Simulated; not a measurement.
# C₆H₈O₃Zr: single points with varied inputs, part 2 of 2

Gaussian basis; the settings change from run to run.

## Step 9: BHLYP/def2-SVPD

Options: charge +1, multiplicity 2, coordinates scaled by 1.25, D4 dispersion, the search for lower states set to off.

in.yaml reads:

```yaml
crystal:
  periodic: [false, false, false]
  atoms:
    - {symbol: O, position_ang: [1.408003, -3.253348, -1.941970]}
    - {symbol: Zr, position_ang: [1.328651, -2.285508, 0.255435]}
    - {symbol: O, position_ang: [0.037714, -3.624271, 1.777479]}
    - {symbol: O, position_ang: [3.500442, -1.686977, 1.105128]}
    - {symbol: C, position_ang: [-0.051028, 0.130740, -0.002411]}
    - {symbol: C, position_ang: [0.706258, 1.677279, 0.309465]}
    - {symbol: C, position_ang: [-0.164207, 3.169078, 0.137067]}
    - {symbol: C, position_ang: [-1.826352, 3.148964, -0.354904]}
    - {symbol: C, position_ang: [-2.611751, 1.635116, -0.671777]}
    - {symbol: C, position_ang: [-1.730033, 0.152007, -0.495400]}
    - {symbol: H, position_ang: [1.457724, -3.935149, -2.915522]}
    - {symbol: H, position_ang: [-0.364780, -4.376107, 2.607032]}
    - {symbol: H, position_ang: [4.652532, -1.738180, 1.400130]}
    - {symbol: H, position_ang: [2.006815, 1.726275, 0.698643]}
    - {symbol: H, position_ang: [0.454007, 4.350023, 0.387417]}
    - {symbol: H, position_ang: [-2.510372, 4.311550, -0.490435]}
    - {symbol: H, position_ang: [-3.912373, 1.613130, -1.055480]}
    - {symbol: H, position_ang: [-2.381239, -1.014610, -0.749910]}
basis:
  gaussian: {orbitals: def2-SVPD}
total_charge: 1
magnetization: {spin_polarized: true, initial_magnetization: 1}
hamiltonian: {xc: {name: BHLYP}, dispersion: d4}
scf: {lower_state_search: off}
output: {forces: true}
```

Started as:

```console
> dft run in.yaml --threads 4 --pin off --events-out ev --progress --plain --max-ram 46080MiB --backend cuda --devices 0, --max-vram 37GiB
```

The program printed, cut to the lines that bear on the results:

```text
Functional definition: BHLYP
  name "BHLYP"
  cite "Becke, J. Chem. Phys. 98, 1372 (1993) doi:10.1063/1.464304"
  cite "Becke, Phys. Rev. A 38, 3098 (1988) doi:10.1103/PhysRevA.38.3098"
  cite "Lee, Yang & Parr, Phys. Rev. B 37, 785 (1988) doi:10.1103/PhysRevB.37.785"
[...]
2839 factors; integrals over basis functions are off by at most 1.3e-3 eV
[...]
mean field -13728.32556601 eV, -504.5066591576 hartree, gradient 3.5e-6 eV, S^2 1.027827; 0 other end points of the search recorded, 0 dependent functions left out
[...]
reference -13728.32588099 eV, -504.5066707330 hartree; 40, 39 occupied and 247, 248 virtual orbitals, 2839 factors
Total energy: -13728.83402012 eV, -504.5253445016 hartree
Atom 0 at     1.408003    -3.253348    -1.941970 Å, force    -0.032715    -0.930138    -0.061314 eV/Å
[...]
Atom 10 at     1.457724    -3.935149    -2.915522 Å, force    -0.251858     3.529677     5.435407 eV/Å
Atom 11 at    -0.364780    -4.376107     2.607032 Å, force     2.427373     4.020677    -4.468029 eV/Å
Atom 12 at     4.652532    -1.738180     1.400130 Å, force    -6.237176    -0.028142    -1.724781 eV/Å
Atom 13 at     2.006815     1.726275     0.698643 Å, force    -4.749379    -0.192914    -1.419004 eV/Å
Atom 14 at     0.454007     4.350023     0.387417 Å, force    -2.282884    -4.338637    -0.923483 eV/Å
Atom 15 at    -2.510372     4.311550    -0.490435 Å, force     2.564301    -4.358164     0.507702 eV/Å
Atom 16 at    -3.912373     1.613130    -1.055480 Å, force     4.783946     0.092030     1.411598 eV/Å
Atom 17 at    -2.381239    -1.014610    -0.749910 Å, force     2.376867     4.274984     0.932239 eV/Å
Dipole moment:    -0.918232     1.566179    -0.174078 e Å
Checks for a lower state left out: stability, starts, cluster_reference, orbital_swaps, neighbouring_geometries, increment
```

It took 9 s on 1 × H100 (card shared with other runs) with 4 threads of AMD EPYC 7R13, shared host; peak host memory 1 GiB.

Largest force 6.486 eV/Å, ⟨S²⟩ 1.028. The spin excess of 0.28 shows a contaminated determinant.

## Step 10: B97M-V/ANO-RCC-VTZP

Set apart from the defaults: charge +1, multiplicity 2, restricted open-shell orbitals, relativity set to scalar, the search for lower states set to full.

in.yaml reads:

```yaml
crystal:
  periodic: [false, false, false]
  atoms:
    - {symbol: O, position_ang: [1.126403, -2.602679, -1.553576]}
    - {symbol: Zr, position_ang: [1.062920, -1.828406, 0.204348]}
    - {symbol: O, position_ang: [0.030171, -2.899417, 1.421983]}
    - {symbol: O, position_ang: [2.800354, -1.349582, 0.884103]}
    - {symbol: C, position_ang: [-0.040822, 0.104592, -0.001929]}
    - {symbol: C, position_ang: [0.565007, 1.341823, 0.247572]}
    - {symbol: C, position_ang: [-0.131365, 2.535262, 0.109653]}
    - {symbol: C, position_ang: [-1.461082, 2.519171, -0.283923]}
    - {symbol: C, position_ang: [-2.089401, 1.308092, -0.537422]}
    - {symbol: C, position_ang: [-1.384026, 0.121605, -0.396320]}
    - {symbol: H, position_ang: [1.166179, -3.148119, -2.332418]}
    - {symbol: H, position_ang: [-0.291824, -3.500885, 2.085625]}
    - {symbol: H, position_ang: [3.722026, -1.390544, 1.120104]}
    - {symbol: H, position_ang: [1.605452, 1.381020, 0.558914]}
    - {symbol: H, position_ang: [0.363205, 3.480018, 0.309934]}
    - {symbol: H, position_ang: [-2.008297, 3.449240, -0.392348]}
    - {symbol: H, position_ang: [-3.129898, 1.290504, -0.844384]}
    - {symbol: H, position_ang: [-1.904991, -0.811688, -0.599928]}
basis:
  gaussian: {orbitals: ANO-RCC-VTZP}
total_charge: 1
magnetization: {spin_polarized: false, initial_magnetization: 1}
hamiltonian: {xc: {name: B97M-V}, pseudopotentials: {relativity: scalar}}
scf: {lower_state_search: full}
output: {forces: true}
```

Same command.

The program printed, cut to the lines that bear on the results:

```text
Functional definition: B97M-V
  name "B97M-V"
  cite "Mardirossian & Head-Gordon, J. Chem. Phys. 142, 074111 (2015) doi:10.1063/1.4907719"
  cite "Becke, J. Chem. Phys. 107, 8554 (1997) doi:10.1063/1.475007"
  cite "Vydrov & Van Voorhis, J. Chem. Phys. 133, 244103 (2010) doi:10.1063/1.3521275"
  # Of w^i u^j: cxij and so on, Table III.
[...]
  gx(w, u) = cx00 + cx01*u + cx02*u^2 + (cx10 + cx11*u)*w
  gss(w, u) = css00 + css02*u^2 + css10*w + (css32*w^3 + css42*w^4)*u^2
  gos(w, u) = cos00 + cos01*u + cos03*u^3 + cos10*w + cos32*w^3*u^2
[...]
      + integral(e_c_pw_mod_opposite_spin*gos(b97_w_opposite, b97_u_opposite)) + vv10(b, c)
2919 factors; their error is unknown
[...]
mean field -110396.78925800 eV, -4057.0071756001 hartree, gradient 2.3e-6 eV, S^2 0.750000; 17 other end points of the search recorded, 0 dependent functions left out
[...]
Atom 8 at    -2.089401     1.308092    -0.537422 Å, force    -0.429901    -1.467606    -0.577583 eV/Å
Atom 9 at    -1.384026     0.121605    -0.396320 Å, force    -2.020373     0.324312    -0.034124 eV/Å
Atom 10 at     1.166179    -3.148119    -2.332418 Å, force     0.032564    -0.068054    -0.028641 eV/Å
Atom 11 at    -0.291824    -3.500885     2.085625 Å, force     0.032159    -0.043796     0.007104 eV/Å
Atom 12 at     3.722026    -1.390544     1.120104 Å, force     0.004390    -0.030601     0.006328 eV/Å
Atom 13 at     1.605452     1.381020     0.558914 Å, force    -0.308565     0.001558     0.049080 eV/Å
Atom 14 at     0.363205     3.480018     0.309934 Å, force    -0.089438    -0.268347    -0.147986 eV/Å
Atom 15 at    -2.008297     3.449240    -0.392348 Å, force     0.071469    -0.229492     0.213146 eV/Å
Atom 16 at    -3.129898     1.290504    -0.844384 Å, force     0.318872    -0.010105    -0.000065 eV/Å
Atom 17 at    -1.904991    -0.811688    -0.599928 Å, force     0.078290     0.256228     0.185179 eV/Å
Dipole moment:    -0.502632     0.803427    -0.121762 e Å
```

It took 2.6 min on 1 × H100 (card shared with other runs) with 4 threads of AMD EPYC 7R13, shared host; peak host memory 1.9 GiB.

Largest force 2.149 eV/Å.

## Step 11: All runs side by side

```
              level  charge  multiplicity  geometry  functions  energy (eV)     time
   wPBEh/def2-mTZVP       0             1   relaxed        243   -13769.411     16 s
 wB97X/ANO-RCC-VTZP       0             1   relaxed        450  -110426.538     29 s
   B97/x2c-TZVPPall       0             3   relaxed        470  -107932.558     57 s
     RPA/def2-TZVPP       1             2   relaxed        447   -13751.035     46 s
    B97/def2-mTZVPP       0             1    shaken        259   -13774.444     16 s
   SPW92/def2-mTZVP       0             1    scaled        243   -13676.474    4.8 s
    SVWN5/def2-TZVP       0             1    shaken        367   -13679.455    3.8 s
    BHLYP/def2-SVPD       1             2    scaled        287   -13728.834      9 s
B97M-V/ANO-RCC-VTZP       1             2   relaxed        450  -110396.789  2.6 min
```

## Step 12: Outcome

This closing draws on all 2 parts.

| quantity | value |
| --- | --- |
| runs | 9 |
| quickest | SVWN5/def2-TZVP, 3.8 s |
| slowest | B97M-V/ANO-RCC-VTZP, 2.6 min |
| spread of total energies, same state and geometry | 96657.1 eV |

**Reading.** B97M-V/ANO-RCC-VTZP took 40 times as long as SVWN5/def2-TZVP. The jobs differ in tasks and options as well as level. Total energies at one charge and spin differ by 96657 eV between levels, so only differences within one level mean anything. Some of these runs are scalar-relativistic and others not, which shifts the totals of all-electron atoms past neon by several eV an atom and more; core potentials, where a basis has them, take the core out of the total altogether. At the PBE0-D4/def2-TZVP geometry and in the same state, the sound runs without point charges leave forces up to 0.27 eV/Å (wPBEh/def2-mTZVP), against 16.8 eV/Å where the atoms were moved.
